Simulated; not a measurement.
# RuCl+ (singlet): wave-function methods side by side, def2-SVP

Aim: climb from Hartree-Fock through coupled cluster and multireference methods for RuCl+ (singlet) at one geometry and basis, and see what each rung misses.

The runs use an electronic-structure code, Gaussian basis; def2-SVP, core rule «outside noble gas», up to 9 orbitals frozen.

The runs, in order: UHF; CCSD(T) on RHF; CCSD(T) on UHF; CISD; CCSDT(Q) on RHF; CCSDT(Q) on UHF; CASSCF and MRCISD+Q, 14 electrons in 10 orbitals; CASSCF and NEVPT4(SD), 14 electrons in 10 orbitals; CASSCF and NEVPT2, 14 electrons in 10 orbitals.

11 further runs of the same task are left out: 2 for a known fault of the program, 4 that didn't finish, 5 set aside as unsound or not needed. Runs told in other sessions of the task aren't counted.

### Step 1. What is computed

The geometry is a PBE0/def2-TZVP stationary point (not a proven minimum). No spin-orbit coupling is included. Elements past krypton take def2 core potentials.

2 atoms, charge 1, spin multiplicity 1.

Atoms are counted from 1 here; the program's logs count them from 0.

Bond lengths: Ru1–Cl2 2.085 Å.

In the tables R marks a restricted determinant and U an unrestricted one; 'valence' is the active space of 14 electrons in 10 orbitals; energies count from the table's Hartree-Fock row.

### Step 2. UHF

Contents of in.yaml:

```yaml
crystal:
  periodic: [false, false, false]
  atoms:
    - {symbol: Ru, position_ang: [0.000000, 0.000000, 0.000000]}
    - {symbol: Cl, position_ang: [0.000000, 0.000000, 2.085200]}
basis:
  gaussian: {orbitals: def2-SVP}
total_charge: 1
magnetization: {spin_polarized: true, initial_magnetization: 0}
hamiltonian: {xc: hf}
output: {orbitals: {seedname: orbitals}}
```

Run with:

```
> dft run in.yaml --threads 1 --pin off --events-out ev --progress --plain --max-ram 2393MiB
```

The log of the run, cut to the lines that bear on the results:

```text
Functional definition: HF
  name "HF"
  cite "Fock, Z. Phys. 61, 126 (1930) doi:10.1007/BF01340294"
  parent pbe
[...]
490 factors; integrals over basis functions are off by at most 6.9e-4 eV
[...]
mean field -15052.21288852 eV, -553.1586208966 hartree, gradient 2.9e-6 eV, S^2 2.027724; 23 other end points of the search recorded, 0 dependent functions left out
reference -15052.21288852 eV, -553.1586208966 hartree; 16, 16 occupied and 33, 33 virtual orbitals, 490 factors
Total energy: -15052.21288852 eV, -553.1586208966 hartree
```

Run time: 11 s. Hardware: 1 thread of Arm Neoverse V1, shared host.

From the report: ⟨S²⟩ of the determinant 2.028 (pure singlet: 0.00). The determinant of HF (⟨S²⟩ 2.03) is far from a pure spin state, so its energy mixes those of several spin states; that is harmless only where they are near-degenerate.

The unrestricted solution breaks the spin symmetry, so the restricted determinant is unstable here.

### Step 3. CCSD(T) on RHF

Changes to in.yaml since step 2:

```diff
@@ -8,4 +8,3 @@
 total_charge: 1
-magnetization: {spin_polarized: true, initial_magnetization: 0}
-hamiltonian: {xc: hf}
-output: {orbitals: {seedname: orbitals}}
+magnetization: {spin_polarized: false}
+correlation: {method: ccsd_t, electrons: outside_noble_gas}
```

The command is unchanged.

The log of the run, cut to the lines that bear on the results:

```text
Functional definition: HF
  name "HF"
  cite "Fock, Z. Phys. 61, 126 (1930) doi:10.1007/BF01340294"
  parent pbe
[...]
490 factors; integrals over basis functions are off by at most 6.9e-4 eV
[...]
mean field -15050.40471479 eV, -553.0921717376 hartree, gradient 4.9e-6 eV, S^2 0.000000; 13 other end points of the search recorded, 0 dependent functions left out; unrestricted orbitals would lower it
[...]
determinant -15050.40471479 eV, -553.0921717376 hartree, with singles and doubles -15058.12650142 eV, -553.3759421626 hartree
determinant -15050.37577157 eV, -553.0911080940 hartree, with singles and doubles -15058.58530593 eV, -553.3928029171 hartree
determinant -15049.53246640 eV, -553.0601172006 hartree, with singles and doubles -15057.97967101 eV, -553.3705462446 hartree
[...]
determinant -15050.40471479 eV, -553.0921717376 hartree, with singles and doubles -15058.15995188 eV, -553.3771714442 hartree
determinant -15050.37577157 eV, -553.0911080940 hartree, with singles and doubles -15058.63468833 eV, -553.3946176870 hartree
determinant -15050.09363737 eV, -553.0807398534 hartree, with singles and doubles -15058.46304875 eV, -553.3883100488 hartree
determinant -15050.09363737 eV, -553.0807398534 hartree, with no singles and doubles
unrestricted determinant -15052.21288852 eV, -553.1586208966 hartree, S^2 2.0277
9 core orbitals not correlated: weight in the atoms' cores, before any rotation towards them, 0.999 or more for the frozen orbitals, at most 0.001 for the correlated occupied ones
reference -15050.37577157 eV, -553.0911080940 hartree; 7, 7 occupied and 33, 33 virtual orbitals, 490 factors
second order -7.50019593 eV of doubles, -0.00000000 eV of singles
cycle   1  -8.25891712 eV  change   -3.6e-7 eV  update   3.5e-6
perturbative correction -0.50945227 eV, -0.0187220257 hartree
Total energy: -15059.14414096 eV, -553.4133397259 hartree
```

Run time: 25 s. Hardware: 1 thread of Arm Neoverse V1, shared host.

From the report: correlation -8.7684 eV; T1 0.078; largest double amplitude 0.10.

### Step 4. CCSD(T) on UHF

Changes to in.yaml since step 3:

```diff
@@ -8,3 +8,3 @@
 total_charge: 1
-magnetization: {spin_polarized: false}
+magnetization: {spin_polarized: true, initial_magnetization: 0}
 correlation: {method: ccsd_t, electrons: outside_noble_gas}
```

The command is unchanged.

The log of the run, cut to the lines that bear on the results:

```text
Functional definition: HF
  name "HF"
  cite "Fock, Z. Phys. 61, 126 (1930) doi:10.1007/BF01340294"
  parent pbe
[...]
490 factors; integrals over basis functions are off by at most 6.9e-4 eV
[...]
mean field -15052.21288852 eV, -553.1586208966 hartree, gradient 2.5e-6 eV, S^2 2.027724; 58 other end points of the search recorded, 0 dependent functions left out
determinant -15052.21288852 eV, -553.1586208966 hartree, with singles and doubles -15060.00889746 eV, -553.4451189409 hartree
determinant -15052.13845928 eV, -553.1558856728 hartree, with singles and doubles -15059.94928154 eV, -553.4429280964 hartree
determinant -15052.01186621 eV, -553.1512334631 hartree, with singles and doubles -15059.65017031 eV, -553.4319359612 hartree
determinant -15051.66354567 eV, -553.1384329194 hartree, with singles and doubles -15059.71061042 eV, -553.4341570946 hartree
[...]
determinant -15051.59195912 eV, -553.1358021621 hartree, with singles and doubles -15060.07495832 eV, -553.4475466328 hartree
determinant -15051.55394654 eV, -553.1344052256 hartree, with singles and doubles -15060.05373279 eV, -553.4467666088 hartree
[...]
9 core orbitals not correlated: weight in the atoms' cores, before any rotation towards them, 0.999 or more for the frozen orbitals, at most 0.000 for the correlated occupied ones
reference -15051.59195932 eV, -553.1358021695 hartree; 7, 7 occupied and 33, 33 virtual orbitals, 490 factors
second order -7.31676557 eV of doubles, -0.00000000 eV of singles
cycle   1  -8.48299414 eV  change    5.1e-6 eV  update   1.7e-4
[...]
cycle   8  -8.48298637 eV  change    2.0e-6 eV  update   3.3e-6
perturbative correction -0.86602266 eV, -0.0318257459 hartree
WARN: the results are in doubt because among natural orbitals the method converges to other amplitudes
Total energy: -15060.94096835 eV, -553.4793719144 hartree
In doubt: among natural orbitals the method converges to other amplitudes
```

Wall time 70 s (1 thread of Arm Neoverse V1, shared host).

From the report: ⟨S²⟩ of the determinant 1.993 (pure singlet: 0.00); correlation -9.3490 eV; T1 0.037; largest double amplitude 0.16. The determinant of CCSD(T) (⟨S²⟩ 1.99) is far from a pure spin state, so its energy mixes those of several spin states; high orders of coupled cluster remove much of that, low ones don't. The program marks this result as in doubt; its last lines say why.

### Step 5. CISD

Changes to in.yaml since step 4:

```diff
@@ -8,3 +8,2 @@
 total_charge: 1
-magnetization: {spin_polarized: true, initial_magnetization: 0}
-correlation: {method: ccsd_t, electrons: outside_noble_gas}
+correlation: {active_space: {ras: {orbitals: [7, 0, 33], electrons: 14, max_holes: 2, max_particles: 2}, fixed_orbitals: true}}
```

Same command.

The log of the run, cut to the lines that bear on the results:

```text
Functional definition: HF
  name "HF"
  cite "Fock, Z. Phys. 61, 126 (1930) doi:10.1007/BF01340294"
  parent pbe
[...]
490 factors; integrals over basis functions are off by at most 6.9e-4 eV
[...]
mean field -15050.40471479 eV, -553.0921717376 hartree, gradient 4.9e-6 eV, S^2 0.000000; 12 other end points of the search recorded, 0 dependent functions left out
reference -15050.40471479 eV, -553.0921717376 hartree; 16, 16 occupied and 33, 33 virtual orbitals, 490 factors
state -15057.43839687 eV, -553.3506547865 hartree
Total energy: -15057.43839687 eV, -553.3506547865 hartree
```

Run time: 4.3 s. Hardware: 1 thread of Arm Neoverse V1, shared host.

From the report: 18,904 determinants.

### Step 6. CCSDT(Q) on RHF

Changes to in.yaml since step 5:

```diff
@@ -8,2 +8,3 @@
 total_charge: 1
-correlation: {active_space: {ras: {orbitals: [7, 0, 33], electrons: 14, max_holes: 2, max_particles: 2}, fixed_orbitals: true}}
+magnetization: {spin_polarized: false}
+correlation: {method: ccsdt_q, electrons: outside_noble_gas}
```

The command is unchanged.

The log of the run, cut to the lines that bear on the results:

```text
Functional definition: HF
  name "HF"
  cite "Fock, Z. Phys. 61, 126 (1930) doi:10.1007/BF01340294"
  parent pbe
[...]
833 factors; integrals over basis functions are off by at most 1.2e-7 eV
[...]
mean field -15050.40492663 eV, -553.0921795228 hartree, gradient 4.6e-6 eV, S^2 0.000000; 13 other end points of the search recorded, 0 dependent functions left out; unrestricted orbitals would lower it
[...]
determinant -15050.40492663 eV, -553.0921795228 hartree, with singles and doubles -15058.12673218 eV, -553.3759506426 hartree
determinant -15050.37597741 eV, -553.0911156584 hartree, with singles and doubles -15058.58553602 eV, -553.3928113728 hartree
determinant -15049.53267445 eV, -553.0601248465 hartree, with singles and doubles -15057.97988575 eV, -553.3705541359 hartree
determinant -15048.77374437 eV, -553.0322346805 hartree, with singles and doubles -15057.34561293 eV, -553.3472450396 hartree
determinant -15047.31255004 eV, -552.9785367790 hartree, with singles and doubles -15056.32846818 eV, -553.3098656595 hartree
determinant -15050.40492663 eV, -553.0921795228 hartree, with singles and doubles -15058.16018317 eV, -553.3771799441 hartree
determinant -15050.37597741 eV, -553.0911156584 hartree, with singles and doubles -15058.63491850 eV, -553.3946261454 hartree
unrestricted determinant -15052.21310173 eV, -553.1586287319 hartree, S^2 2.0277
9 core orbitals not correlated: weight in the atoms' cores, before any rotation towards them, 0.999 or more for the frozen orbitals, at most 0.001 for the correlated occupied ones
reference -15050.37597741 eV, -553.0911156584 hartree; 7, 7 occupied and 33, 33 virtual orbitals, 833 factors
second order -7.50023682 eV of doubles, -0.00000000 eV of singles
cycle   1  -7.57360073 eV  change   -7.3e-2 eV  update   1.8e-1
[...]
cycle  64  -8.86280273 eV  change   -1.8e-7 eV  update   2.8e-7
perturbative correction -0.12836709 eV, -0.0047174034 hartree
Total energy: -15059.36714722 eV, -553.4215350547 hartree
```

Wall time 51 s (1 thread of Arm Neoverse V1, shared host); peak memory 0.27 GiB.

From the report: correlation -8.9912 eV; T1 0.092; largest double amplitude 0.18.

(Part 1 of 2 ends here.)
